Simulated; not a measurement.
# TiO2: Sn on a Ti site, part 2 of 4

What does Sn on a Ti site do to the electrons of TiO2 (C2/m host)? The defect is relaxed in a supercell and its densities are compared with the perfect crystal's.

DFT PBE, scalar-relativistic, plane waves, PAW.

## Step 4: The neutral defect

input.yaml reads:

```yaml
crystal:
  lattice:
    - [0.0, -7.533873, 0.0]
    - [-4.225251, -1.883468, -6.328967]
    - [8.081903, -1.883468, -6.328967]
  atoms:
    - { symbol: Sn, position: [0.1764205724, 0.8426541966, 0.4517707625], spin: 0.2 }
    - { symbol: Ti, position: [0.6810666558, 0.8305050237, 0.4460529778] }
    - { symbol: Ti, position: [0.4312388598, 0.3349864452, 0.9459209996] }
    - { symbol: Ti, position: [0.9282477154, 0.3378270062, 0.9464258225] }
    - { symbol: Ti, position: [0.1776350031, 0.5395166145, 0.7499157267] }
    - { symbol: Ti, position: [0.4309699188, 0.0469495419, 0.2419364397] }
    - { symbol: Ti, position: [0.6767114844, 0.5466318947, 0.7467784477] }
    - { symbol: Ti, position: [0.9240875008, 0.0461186557, 0.2425346485] }
    - { symbol: Ti, position: [0.0709876535, 0.6617705717, 0.056349044] }
    - { symbol: Ti, position: [0.571084648, 0.6624022157, 0.0543640684] }
    - { symbol: Ti, position: [0.3233276901, 0.1668944133, 0.5529837694] }
    - { symbol: Ti, position: [0.8171655385, 0.1678058942, 0.5544450523] }
    - { symbol: Ti, position: [0.0729569839, 0.9537778389, 0.7596985068] }
    - { symbol: Ti, position: [0.3230747198, 0.4558185517, 0.2559986649] }
    - { symbol: Ti, position: [0.5732619036, 0.9555645186, 0.7549181106] }
    - { symbol: Ti, position: [0.8238197057, 0.4528810247, 0.2531783425] }
    - { symbol: O, position: [0.0930111475, 0.7577931847, 0.8773472474] }
    - { symbol: O, position: [0.345909421, 0.2522372048, 0.3728531869] }
    - { symbol: O, position: [0.5924563259, 0.7569327411, 0.8725346775] }
    - { symbol: O, position: [0.841087614, 0.2576128557, 0.3736249805] }
    - { symbol: O, position: [0.1776144336, 0.0106636214, 0.2801195554], spin: 0.2 }
    - { symbol: O, position: [0.6775432892, 0.0079950548, 0.2825690929] }
    - { symbol: O, position: [0.4287788528, 0.5060806441, 0.7844526133] }
    - { symbol: O, position: [0.9255804713, 0.508369283, 0.7866972826] }
    - { symbol: O, position: [-0.0002552748, 0.8627961203, 0.1330305362] }
    - { symbol: O, position: [0.5036560595, 0.8624835414, 0.1312171549] }
    - { symbol: O, position: [0.2469763692, 0.3664535874, 0.6313628391] }
    - { symbol: O, position: [0.755270895, 0.3676055816, 0.6310815832] }
    - { symbol: O, position: [0.1544130167, 0.7407892072, 0.6378191557], spin: 0.2 }
    - { symbol: O, position: [0.4107047016, 0.240424103, 0.1237964716] }
    - { symbol: O, position: [0.6587321089, 0.7435338736, 0.6263685876] }
    - { symbol: O, position: [0.9066935039, 0.2425423664, 0.1255495064] }
    - { symbol: O, position: [0.0887230424, 0.0865536846, 0.5604684582] }
    - { symbol: O, position: [0.3369582593, 0.5905322162, 0.0634125508] }
    - { symbol: O, position: [0.584579495, 0.097645565, 0.5662990977] }
    - { symbol: O, position: [0.8380970478, 0.5892962064, 0.0607804953] }
    - { symbol: O, position: [0.2534694894, 0.6167254535, 0.3697686785], spin: 0.2 }
    - { symbol: O, position: [0.750766403, 0.6322957842, 0.3684990938] }
    - { symbol: O, position: [0.4996820498, 0.1344442994, 0.8688399078] }
    - { symbol: O, position: [0.9983564524, 0.1363078029, 0.8702452979] }
    - { symbol: O, position: [0.1648527966, 0.4077466454, 0.9363994521] }
    - { symbol: O, position: [0.4218597648, 0.9119739373, 0.4369763826], spin: 0.2 }
    - { symbol: O, position: [0.6634592774, 0.4089994954, 0.9365716228] }
    - { symbol: O, position: [0.903838425, 0.9144556743, 0.4360146892], spin: 0.2 }
    - { symbol: O, position: [0.0731906383, 0.4875015113, 0.2124733451] }
    - { symbol: O, position: [0.5776168545, 0.4896119817, 0.2119726674] }
    - { symbol: O, position: [0.3228634495, 0.9928268388, 0.7150024041] }
    - { symbol: O, position: [0.8240685242, 0.9938121811, 0.7151092371] }
magnetization:
  spin_polarized: true
basis:
  ecutwfc: 420
  fft_grid_basis: typed
kpoints:
  mp_grid: { grid: [2, 2, 1] }
hamiltonian:
  xc: pbe
  pseudopotentials: { kind: paw }
scf:
  occupations: { method: gaussian, width: 0.05 }
output:
  forces: true
  stress: false
  eigenvalues: true
  bader: true
  write_density: true
  volumetric_format: npy
  populations: true
```

Command:

```sh
dft run input.yaml --threads 4 --pin off --max-ram 10240MiB --backend cpu --events-out ev --progress --plain --runs-dir out
```

Standard output:

```text
Warning: RAYON_NUM_THREADS=4 ignored (pool sized by the plan → 4); use --threads N
[... 10 set-up lines as earlier in the session ...]
Crystal: 48 atoms, lattice volume = 586.825 Å³
Basis set: ecut = 420 eV, 11453 PW (Γ), exchange–correlation on 108×108×144 points (8 copies of the dense FFT grid, shifted against one another)
Bands: 242, of which v1, the nominal top of the filled ones, is band 193 counted from 1 (192 counted from 0)
[... 2 set-up lines as earlier in the session ...]
Magnetic group: BNS 1.1 (UNI 1), of the structure as read, at distance tolerance 8.4e-5 Å
k-points: 4
[... 8 set-up lines as earlier in the session ...]
Starting moments: Σ|m| = 1.2 μB on 6 of 48 sites
[... 2 set-up lines as earlier in the session ...]
SCF iter   1: F=—  HF=-61736.280855 eV  |F-HF|=—  |Δ(HF+E_count)|=         —  Δρ=3.35e-2 (↑3.35e-2 ↓3.19e-2)  dr2=3.76e1  dr2_m=1.33e-1  M=0.000 μB ∫|m|=0.230 μB  β_m=0.30  ethr=3.10e-3  ⟨swp⟩=5.0  Hψ=7248  notcnv=0  defer=7
Mixer restart at iter 1: flushing history
preconditioner: auto → Resta (q_TF=auto, 2.544 Å⁻¹)  ε∞=7.0  [insulator: Δε(μ)=1.260 eV  Ē_g=10.182 eV  σ=0.050 eV  W_gap=1.00  n_scr=158 (ndim 8)  ℏωp=25.0 eV  f_vac=0.045  D(μ)=0.00/eV (n_scr^D=0)  ε∞_Penn≈7.0]
spin=Collinear: Resta preconditioning applied to the charge; magnetization (m = ρ↑ − ρ↓) channel mixes plain (no charge-response kernel on spin).
SCF iter   2: F=—  HF=-61732.464942 eV  |F-HF|=—  |Δ(HF+E_count)|=    3.82e0  Δρ=2.15e-2 (↑2.04e-2 ↓2.15e-2)  dr2=1.40e1  dr2_m=7.60e-2  M=0.000 μB ∫|m|=0.154 μB  β_m=0.47  ethr=3.10e-3  ⟨swp⟩=3.0  Hψ=3384  notcnv=0  defer=328
SCF iter   3: F=—  HF=-61738.604545 eV  |F-HF|=—  |Δ(HF+E_count)|=    6.14e0  Δρ=1.09e-2 (↑1.04e-2 ↓1.09e-2)  dr2=3.17e0  dr2_m=1.30e-2  M=0.000 μB ∫|m|=0.071 μB  β_m=0.57  ethr=3.10e-3  ⟨swp⟩=2.0  Hψ=3062  notcnv=0  defer=330
SCF iter   4: F=—  HF=-61739.909110 eV  |F-HF|=—  |Δ(HF+E_count)|=    1.30e0  Δρ=5.98e-3 (↑5.98e-3 ↓5.85e-3)  dr2=9.31e-1  dr2_m=3.55e-4  M=0.000 μB ∫|m|=0.022 μB  β_m=0.59  ethr=8.20e-4  ⟨swp⟩=2.0  Hψ=3022  notcnv=0  defer=330
SCF iter   5: F=—  HF=-61739.878732 eV  |F-HF|=—  |Δ(HF+E_count)|=   3.04e-2  Δρ=2.85e-3 (↑2.85e-3 ↓2.85e-3)  dr2=3.02e-1  dr2_m=3.81e-5  M=0.000 μB ∫|m|=0.022 μB  β_m=0.63  ethr=2.41e-4  ⟨swp⟩=2.0  Hψ=2513  notcnv=0  defer=332
SCF iter   6: F=—  HF=-61739.903571 eV  |F-HF|=—  |Δ(HF+E_count)|=   2.48e-2  Δρ=1.49e-3 (↑1.47e-3 ↓1.49e-3)  dr2=8.53e-2  dr2_m=4.47e-5  M=0.000 μB ∫|m|=0.006 μB  β_m=0.63  ethr=7.82e-5  ⟨swp⟩=2.0  Hψ=2986  notcnv=0  defer=332
SCF iter   7: F=—  HF=-61739.935959 eV  |F-HF|=—  |Δ(HF+E_count)|=   3.24e-2  Δρ=7.78e-4 (↑7.56e-4 ↓7.78e-4)  dr2=1.67e-2  dr2_m=2.44e-5  M=0.000 μB ∫|m|=0.006 μB  β_m=0.76  ethr=2.21e-5  ⟨swp⟩=2.0  Hψ=2732  notcnv=0  defer=332
SCF iter   8: F=—  HF=-61739.958590 eV  |F-HF|=—  |Δ(HF+E_count)|=   2.26e-2  Δρ=4.72e-4 (↑4.71e-4 ↓4.72e-4)  dr2=6.92e-3  dr2_m=1.28e-6  M=0.000 μB ∫|m|=0.002 μB  β_m=0.72  ethr=4.33e-6  ⟨swp⟩=2.0  Hψ=2840  notcnv=0  defer=332
SCF iter   9: F=—  HF=-61739.961507 eV  |F-HF|=—  |Δ(HF+E_count)|=   2.92e-3  Δρ=2.08e-4 (↑2.08e-4 ↓2.06e-4)  dr2=1.29e-3  dr2_m=1.33e-7  M=0.000 μB ∫|m|=0.001 μB  β_m=0.72  ethr=1.79e-6  ⟨swp⟩=2.0  Hψ=2848  notcnv=0  defer=332
SCF iter  10: F=—  HF=-61739.962710 eV  |F-HF|=—  |Δ(HF+E_count)|=   1.20e-3  Δρ=9.89e-5 (↑9.86e-5 ↓9.89e-5)  dr2=3.07e-4  dr2_m=2.23e-8  M=0.000 μB ∫|m|=0.000 μB  β_m=0.72  ethr=3.35e-7  ⟨swp⟩=2.0  Hψ=2768  notcnv=0  defer=332
SCF iter  11: F=—  HF=-61739.963008 eV  |F-HF|=—  |Δ(HF+E_count)|=   2.98e-4  Δρ=5.89e-5 (↑5.89e-5 ↓5.87e-5)  dr2=1.04e-4  dr2_m=4.33e-9  M=0.000 μB ∫|m|=0.000 μB  β_m=0.76  ethr=7.96e-8  ⟨swp⟩=2.0  Hψ=2754  notcnv=0  defer=332
SCF iter  12: F=—  HF=-61739.963100 eV  |F-HF|=—  |Δ(HF+E_count)|=   9.13e-5  Δρ=3.25e-5 (↑3.24e-5 ↓3.25e-5)  dr2=2.97e-5  dr2_m=9.61e-10  M=0.000 μB ∫|m|=0.000 μB  β_m=0.74  ethr=2.69e-8  ⟨swp⟩=2.0  Hψ=2782  notcnv=0  defer=332
SCF iter  13: F=—  HF=-61739.963052 eV  |F-HF|=—  |Δ(HF+E_count)|=   4.73e-5  Δρ=1.56e-5 (↑1.55e-5 ↓1.56e-5)  dr2=7.38e-6  dr2_m=2.30e-10  M=0.000 μB ∫|m|=0.000 μB  β_m=0.72  ethr=7.70e-9  ⟨swp⟩=2.0  Hψ=2866  notcnv=0  defer=332
SCF iter  14: F=—  HF=-61739.963056 eV  |F-HF|=—  |Δ(HF+E_count)|=   4.04e-6  Δρ=7.26e-6 (↑7.26e-6 ↓7.26e-6)  dr2=1.57e-6  dr2_m=4.63e-11  M=0.000 μB ∫|m|=0.000 μB  β_m=0.73  ethr=1.91e-9  ⟨swp⟩=2.0  Hψ=2731  notcnv=0  defer=332
SCF iter  15: F=—  HF=-61739.963057 eV  |F-HF|=—  |Δ(HF+E_count)|=   6.55e-7  Δρ=4.21e-6 (↑4.19e-6 ↓4.21e-6)  dr2=4.58e-7  dr2_m=1.39e-11  M=0.000 μB ∫|m|=0.000 μB  β_m=0.71  ethr=4.07e-10  ⟨swp⟩=2.0  Hψ=2844  notcnv=0  defer=332
SCF iter  16: F=—  HF=-61739.963057 eV  |F-HF|=—  |Δ(HF+E_count)|=   1.48e-7  Δρ=2.11e-6 (↑2.11e-6 ↓2.10e-6)  dr2=1.27e-7  dr2_m=2.53e-12  M=0.000 μB ∫|m|=0.000 μB  β_m=0.68  ethr=1.19e-10  ⟨swp⟩=2.0  Hψ=3028  notcnv=0  defer=332
SCF iter  17: F=-61739.963057 eV  HF=-61739.963057 eV  |F-HF|=3.46e-9  |Δ(HF+E_count)|=   3.84e-8  Δρ=1.03e-6 (↑1.03e-6 ↓1.03e-6)  dr2=2.66e-8  dr2_m=8.32e-13  M=0.000 μB ∫|m|=0.000 μB  ethr=2.59e-11  ⟨swp⟩=11.8  Hψ=8485  notcnv=0
SCF 1 converged in 17 iterations: F = -61739.963057 eV  dr2 = 2.66e-8
WARN: the starting moments were not kept: the SCF closed with an absolute magnetisation of 2.1e-6 μB, where they sum to 1.2 μB in size (6 sites). That is at most 0.1 of that sum. Measured as dr2_m measures the in/out step, that magnetisation stands 1.5e-13 eV from none, at or under the dr2_threshold of 1.0e-7 eV: it is no larger than a step whose dr2_m would equal this threshold. The system may hold no moment; this SCF shows only that its start led to no more than that. To try another start: raise the starting moments (crystal.atoms[].spin, magnetization.per_species, magnetization.initial_magnetization, or on a non-collinear deck that types none of these the spinor_matrix: blocks that start its atoms; where the total moment is fixed, keep their sum and leave initial_magnetization as it is; typed ones take the place of any that the run laid by itself, positive ones on a crystal's lanthanoids without a Hubbard term where scf.initial_density.shell_occupations: [] is typed) or, if the notice of its spin-set hold's release reads "site moments contracting" or "site moments show no strong build", lengthen the hold (scf.mixing.spin_hold: { on: { confirm: 4 } }). Each may lead to a state that holds a moment. A second SCF, from the converged charge density, with the starting moments and any scf.initial_density.shell_occupations laid on it anew, would have followed, and was not run: the deck does not ask for one (magnetization.retry_lost_moments is false, the default). To let it run, set magnetization.retry_lost_moments: true and run the deck again, where that key's refused combinations let it; where memory then withholds it, that run's warning says so.
SCF converged after 17 iterations
Magnetization: 0.0000 μB (193.0000 up, 193.0000 down)
Absolute magnetization: 0.0000 μB (∫|ρ↑−ρ↓|, with the PAW one-centre terms)
Spin contamination: 0.0000 ħ² per cell (⟨S²⟩ above its minimum at these occupations)
Per-site moments (μB) at R_I (Å): [(-7.003394592279498e-9, 0.8128803088489169), (-1.5293649582583274e-8, 0.7251656894932835), (1.3492599635304583e-8, 0.7306826607454556), (2.053017020203323e-8, 0.7314884586322624), (1.3845821548931338e-8, 0.7609994445873564), (-1.3400263669990768e-8, 0.7570697275789692), (1.938664543210513e-8, 0.7709262577456573), (-3.0601666943590257e-9, 0.7611904004304608), (-3.974275366674349e-9, 0.7311939197542215), (1.26665598475166e-9, 0.7289088620966421), (1.2910639515935983e-8, 0.7310641004176964), (6.103858706460814e-8, 0.7279719356621721), (6.085675228372913e-8, 0.7617677544790619), (-7.402505157331516e-9, 0.7238838940694702), (4.719296210492675e-8, 0.7674378533760616), (4.0849189764472345e-9, 0.7671773409025094), (-3.422986713491354e-8, 0.7617677544790619), (5.4865520432677514e-8, 0.7780737668755856), (-5.2896860899368376e-8, 0.7680122234630046), (-6.155616923490574e-8, 0.7671773409025094), (1.1934652784910883e-8, 0.8086678481914764), (5.383233090003039e-8, 0.7904212815202255), (-9.727261109290093e-10, 0.7973137159609779), (-2.2146974751289383e-9, 0.7989103945448227), (1.2065330867109762e-8, 0.7311939197542215), (1.0889221495415365e-8, 0.7289088620966421), (4.708893356864964e-9, 0.7310641004176964), (-4.854195538377761e-8, 0.7279719356621721), (-4.409632627016633e-8, 0.7609994445873564), (7.097273319380546e-9, 0.7570697275789692), (1.7051378434508882e-9, 0.7709262577456573), (5.705557112518365e-10, 0.7611904004304608), (-6.989332221098191e-8, 0.8250487346296481), (1.2821356422419896e-8, 0.8081811526184198), (-4.3268436845957024e-8, 0.7994243343113687), (-2.24237658207463e-8, 0.8090779552034545), (-7.248878707050714e-9, 0.7238838940694702), (5.273622022373801e-8, 0.7251656894932835), (-3.7144854467343195e-8, 0.7306826607454556), (-4.663525315418888e-8, 0.7314884586322624), (2.7648608231659265e-9, 0.8116683257029566), (-4.1777317705126814e-8, 0.7917319352162567), (-2.846241796846493e-8, 0.8062300718429736), (-4.7264409637702214e-8, 0.7947727061429737), (9.081109010520135e-9, 0.7949638862379166), (4.228540412592737e-9, 0.7946386710783839), (-7.007292080110372e-8, 0.8023148819461434), (-7.009712186205382e-8, 0.8033685188494845)]
Free energy (F): -61739.963057 eV
Harris-Foulkes:  -61739.963057 eV  (|F-HF|=3.46e-9)
Internal energy: -61739.963057 eV  (E = F + TS)
E sigma→0 (E₀):  -61739.963057 eV
Fermi energy:    7.749368 eV
--- Per-component energies (eV) ---
  E_band       = -3816.373837
  E_kinetic    = 9882.313531
  E_local      = -31725.585529  (includes V_loc(G=0)·N_el)
  E_nonlocal   = 1546.891947
  E_hartree    = 12725.908694
  E_xc         = -4216.307620
  E_vxc        = -4952.481697  (∫ρ·V_xc dr)
  E_paw        = -24882.980560  (= ΣΔE_a)
  E_vpaw       = -4019.419848  (= ΣTr[D̂ρ^β])
  E_aug_tail   = 0.080456  (compensation charges beyond the density's cutoff)
  E_ewald      = -25070.283977
  E_smearing   = -0.000000  (= −TS)
  E_closure    = 0.000000  (closes the sum)
  Σ components = -61739.963057   (vs F -61739.963057, Δ=0.00e0)
--- Forces (eV/Å), atoms counted from 1 ---
  atom   1  Sn     0.00518518    -0.00159851     0.01236538
  atom   2  Ti    -0.00011594     0.00074455    -0.00021779
  atom   3  Ti     0.00255625    -0.00222288     0.00078067
  atom   4  Ti     0.00326453     0.00038499     0.00340097
  atom   5  Ti    -0.00349030    -0.00367152    -0.00293644
  atom   6  Ti    -0.00049550    -0.00190056    -0.00940191
  atom   7  Ti    -0.00115292     0.00165275     0.00116659
  atom   8  Ti     0.00021862     0.00441188    -0.00118988
  atom   9  Ti    -0.00284169    -0.00101435    -0.00268608
  atom  10  Ti     0.00571111     0.00177597     0.00093066
  atom  11  Ti    -0.01117251    -0.00073535    -0.00065323
  atom  12  Ti    -0.00287218     0.00246744     0.00224500
  atom  13  Ti    -0.00059748    -0.00399832     0.00002000
  atom  14  Ti     0.00057359     0.00083061    -0.01181426
  atom  15  Ti    -0.00739283     0.00184270     0.00083996
  atom  16  Ti    -0.00118159    -0.00227541    -0.00211609
  atom  17  O      0.00353987     0.00198096    -0.00262730
  atom  18  O      0.01430998     0.00578211     0.00592971
  atom  19  O      0.00411888    -0.00187577     0.00211900
  atom  20  O     -0.00347603    -0.00314604     0.00139739
  atom  21  O      0.00048087    -0.00063799     0.00288096
  atom  22  O      0.00009795     0.01050139    -0.00179990
  atom  23  O     -0.00052381    -0.00594428     0.00229283
  atom  24  O      0.00219693     0.00358336    -0.00021424
  atom  25  O      0.00253724    -0.00369574     0.00274799
  atom  26  O     -0.00450184    -0.00130862     0.00465541
  atom  27  O     -0.00426867    -0.00079790     0.00154158
  atom  28  O      0.00264944     0.00294092    -0.01028454
  atom  29  O      0.00175344     0.00004451     0.00038763
  atom  30  O      0.00017804    -0.00362481     0.00258628
  atom  31  O      0.00036880     0.00498230    -0.00190973
  atom  32  O      0.00049230     0.00284199    -0.00076256
  atom  33  O     -0.00042014    -0.00192780     0.00123362
  atom  34  O      0.00158669    -0.00691137    -0.00018501
  atom  35  O     -0.00222412    -0.00089963    -0.00036726
  atom  36  O     -0.00365894     0.00748398    -0.00171525
  atom  37  O     -0.00102265    -0.00436595     0.00201444
  atom  38  O      0.00302449     0.00431287     0.00194772
  atom  39  O      0.00236096     0.00040971    -0.00474039
  atom  40  O      0.00022352    -0.00021669     0.00020731
  atom  41  O      0.00297191     0.00091561    -0.00149902
  atom  42  O     -0.00317847    -0.01579783     0.00417441
  atom  43  O     -0.00083484     0.00261383    -0.00252897
  atom  44  O      0.00301842    -0.00058761     0.00021134
  atom  45  O     -0.00297541     0.00595532     0.00137575
  atom  46  O     -0.00855611    -0.00068677    -0.00041763
  atom  47  O      0.00100869    -0.00090768    -0.00016976
  atom  48  O      0.00250669     0.00228685     0.00074236
  max |Σ_I F_I| component: 4.23e-5 eV/Å
--- Band table (eV; the first three rows and the last of 8) ---
[... 4 lines left out ...]
--- Löwdin populations: 48 sites ---
  site symbol       q [e]    m [muB]
     0     Sn     12.2846    -0.0000
     1     Ti     10.6545    -0.0000
     2     Ti     10.6593     0.0000
     3     Ti     10.6592     0.0000
     4     Ti     10.6421     0.0000
     5     Ti     10.6348    -0.0000
     6     Ti     10.6387     0.0000
     7     Ti     10.6355    -0.0000
     8     Ti     10.6636    -0.0000
     9     Ti     10.6604     0.0000
    10     Ti     10.6451     0.0000
    11     Ti     10.6485     0.0000
    12     Ti     10.6317     0.0000
    13     Ti     10.6648    -0.0000
    14     Ti     10.6413     0.0000
    15     Ti     10.6471     0.0000
    16      O      6.6363    -0.0000
    17      O      6.6486     0.0000
    18      O      6.6476    -0.0000
    19      O      6.6438    -0.0000
    20      O      6.7077     0.0000
    21      O      6.6447     0.0000
    22      O      6.6547    -0.0000
    23      O      6.6473    -0.0000
    24      O      6.5404     0.0000
    25      O      6.5438     0.0000
    26      O      6.5377     0.0000
    27      O      6.5388    -0.0000
    28      O      6.6972    -0.0000
    29      O      6.6314     0.0000
    30      O      6.6470    -0.0000
    31      O      6.6324    -0.0000
    32      O      6.7296    -0.0000
    33      O      6.7096     0.0000
    34      O      6.6901    -0.0000
    35      O      6.7093    -0.0000
    36      O      6.6367     0.0000
    37      O      6.5425     0.0000
    38      O      6.5380    -0.0000
    39      O      6.5416    -0.0000
    40      O      6.7035     0.0000
    41      O      6.7575    -0.0000
    42      O      6.7008    -0.0000
    43      O      6.7566    -0.0000
    44      O      6.6572     0.0000
    45      O      6.6558     0.0000
    46      O      6.6630    -0.0000
    47      O      6.6628    -0.0000
  spilling = 0.003457 (of n_electrons = 386.000000)
--- Bader charges: 48 sites ---
  site symbol  charge [e]  shift [e]    m [muB]
     0     Sn      2.5000     0.0165     0.0000
     1     Ti      2.2445     0.0064     0.0000
     2     Ti      2.2493     0.0057     0.0000
     3     Ti      2.2514     0.0056     0.0000
     4     Ti      2.2661     0.0049     0.0000
     5     Ti      2.2647     0.0049     0.0000
     6     Ti      2.2680     0.0044     0.0000
     7     Ti      2.2620     0.0049     0.0000
     8     Ti      2.2481     0.0057     0.0000
     9     Ti      2.2471     0.0057     0.0000
    10     Ti      2.2492     0.0056     0.0000
    11     Ti      2.2468     0.0057     0.0000
    12     Ti      2.2629     0.0047     0.0000
    13     Ti      2.2462     0.0059     0.0000
    14     Ti      2.2639     0.0044     0.0000
    15     Ti      2.2627     0.0046     0.0000
    16      O     -1.1328     0.0026     0.0000
    17      O     -1.1468     0.0023     0.0000
    18      O     -1.1447     0.0022     0.0000
    19      O     -1.1408     0.0024     0.0000
    20      O     -1.1690     0.0035     0.0000
    21      O     -1.1324     0.0020     0.0000
    22      O     -1.1425     0.0019     0.0000
    23      O     -1.1367     0.0020     0.0000
    24      O     -1.0304     0.0047     0.0000
    25      O     -1.0312     0.0046     0.0000
    26      O     -1.0277     0.0047     0.0000
    27      O     -1.0261     0.0047     0.0000
    28      O     -1.1736     0.0052     0.0000
    29      O     -1.1329     0.0029     0.0000
    30      O     -1.1469     0.0023     0.0000
    31      O     -1.1374     0.0027     0.0000
    32      O     -1.2239     0.0015     0.0000
    33      O     -1.2092     0.0013     0.0000
    34      O     -1.1935     0.0016     0.0000
    35      O     -1.2085     0.0012     0.0000
    36      O     -1.0925     0.0074     0.0000
    37      O     -1.0323     0.0049     0.0000
    38      O     -1.0267     0.0047     0.0000
    39      O     -1.0300     0.0047     0.0000
    40      O     -1.2077     0.0013     0.0000
    41      O     -1.2356     0.0039     0.0000
    42      O     -1.2034     0.0013     0.0000
    43      O     -1.2351     0.0039     0.0000
    44      O     -1.1469     0.0019     0.0000
    45      O     -1.1456     0.0019     0.0000
    46      O     -1.1451     0.0017     0.0000
    47      O     -1.1448     0.0017     0.0000
  estimated error of the sums over rays = 5.5e-4 e
```

It took 5.2 min on 4 threads of Arm Neoverse N1, shared host; peak memory 3 GiB.

Density of the defect cell less that of the perfect one in a lattice plane of the grid's cell (edges 7.84 and 10.44 Å, at 0.165 of the third edge), which holds Sn and Ti and O.

Ten even steps from '0' (-1.34 e/Å³) to '9' (4.98 e/Å³):
```
222222221122222222
222222222222222222
222222222222212222
222222222332222222
222222222321222222
222222222101232221
222222222222233222
222222222222100122
222222222222211222
222222222222222332
222222222222220942
222222222222111012
112222222222112221
122222222222222221
322222222122222222
222222222222222222
222222222222222222
222222222222222222
222222222222222222
222222222222122222
```
Columns run along the first of these edges and rows up along the second, over one cell in 18 and 20 even steps from the bottom left corner. Atoms in the plane (fractional): Sn at (0.84, 0.45), Ti at (0.54, 0.75), O at (0.01, 0.28), O at (0.74, 0.64), O at (0.41, 0.94).

(Part 2 of 4 ends here.)
